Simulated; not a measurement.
**ZrHg (P4/mmm): test of the smearing width, by script**

A script is to give a test of the smearing width; the system is ZrHg (P4/mmm).

Program: the Python package of the program. Level of theory: DFT r2SCAN+D3(BJ) with three-body term, plane waves, norm-conserving potentials. These are calculated values, not measurements.

## Step 1: The structure

Symmetry: P4/mmm, No. 123, tetragonal system. Conventional cell: a = 3.147 Å, b = 3.147 Å, c = 4.170 Å, α = 90.00°, β = 90.00°, γ = 90.00°. Zr (site symmetry 4/mmm) is surrounded by 8 Hg at 3.05 Å and 4 Zr at 3.15 Å. Hg (site symmetry 4/mmm) has 8 Zr at 3.05 Å and 4 Hg at 3.15 Å as nearest neighbours.

The script holds or builds the structure itself.

## Step 2: The code

File smear.py:

```python
# -*- coding: utf-8 -*-
'''Smearing width test for ZrHg.'''

import logging
import sys
import warnings

import dft as az

logging.basicConfig(stream=sys.stdout, format='%(levelname)s %(message)s')
logger = logging.getLogger('run')
logger.setLevel(logging.INFO)

warnings.simplefilter('ignore', az.DeckWarning)

xtal = (
    az.Lattice.from_parameters(3.147, 3.147, 4.17, alpha=90, beta=90, gamma=90)
    .space_group(123, hermann_mauguin='P4/mmm')
    .atom('Zr', (0.5, 0.5, 0.5))
    .atom('Hg', (0.0, 0.0, 0.0))
)

model = (
    xtal.calculation()
    .functional('r2SCAN', dispersion='d3bjatm')
    .pseudopotentials('nc')
    .scf(extra_bands=6)
    .kpoints(spacing=0.29)
    .stress()  # positive in compression
)

rows = []
for value in [0.5, 0.3, 0.2, 0.1]:
    rep = model.occupations('cold', width=value).run(threads=1).report
    rows.append((value, rep['free_energy_ev'] / len(rep['lattice']['sites']), rep['n_iterations'], sum(rep['stress_gpa'][i][i] for i in range(3)) / 3, rep['n_kpoints']))

logger.info('  width (eV)   F/atom (eV)    iterations       P (GPa)      k-points')
for row in rows:
    logger.info(f'{str(row[0]):>12s}  {row[1]:12.5f}  {row[2]:12d}  {row[3]:12.3f}  {row[4]:12d}')

# the last row is the reference
for row in rows[:-1]:
    shift = 1000 * (row[1] - rows[-1][1])
    logger.info(f'{row[0]}: {shift:+.2f} meV/atom' + ('  (within 5 meV)' if abs(shift) < 5 else ''))
```

## Step 3: The run

Launch:

```
$ python smear.py
```

What it wrote:

```text
INFO   width (eV)   F/atom (eV)    iterations       P (GPa)      k-points
INFO          0.5   -3097.48918             9         1.755            40
INFO          0.3   -3097.48622             9         1.913            40
INFO          0.2   -3097.48519             9         2.021            40
INFO          0.1   -3097.48541             9         2.082            40
INFO 0.5: -3.78 meV/atom  (within 5 meV)
INFO 0.3: -0.81 meV/atom  (within 5 meV)
INFO 0.2: +0.22 meV/atom  (within 5 meV)
```

Run time: 59 s. Hardware: 1 thread of Arm Neoverse V2, shared host; peak memory 0.7 GiB.

Lines on the test bed's own set-up are left out of the output.

A comment line of the script is reworded here; the code is as run.

## Step 4: The engine's runs

One row for each of the 4 runs:

| run | width (eV) | energy from run 4 (meV/atom) | the same at zero width (meV/atom) | pressure (GPa) | SCF cycles | CPU time (s) |
| --- | --- | --- | --- | --- | --- | --- |
| 1 | 0.5 | -3.78 | -1.56 | 1.75 | 9 | 15 |
| 2 | 0.3 | -0.81 | 0.88 | 1.91 | 9 | 15 |
| 3 | 0.2 | 0.22 | 0.88 | 2.02 | 9 | 15 |
| 4 | 0.1 | 0.00 | 0.00 | 2.08 | 9 | 15 |

Energies are free energies F = E - TS of the smeared occupations. 

## Step 5: Results

| quantity | value |
| --- | --- |
| runs compared | 4 |
| last run but one, from the last | +0.22 meV/atom |
| within 5 meV/atom of the last run from | 0.5 |

Going from 0.1 to 0.5 eV changes F by -3.8 meV an atom. This scheme is built to cancel the term in the square of the width, so the shifts stay small and are partly the mesh's error. The pressure moves from 2.08 to 1.75 GPa. Such functionals run on norm-conserving files made under PBE, which can move pressures by some GPa. For a metal this k-point mesh is coarse: on a finer one energies can move by several to tens of meV an atom and pressures by half a GPa or more, differences at one mesh by less. The narrowest width needs the finest mesh, so the last row is no converged reference. Pressure is positive in compression. Spin-orbit coupling, which matters for elements this heavy, is left out.
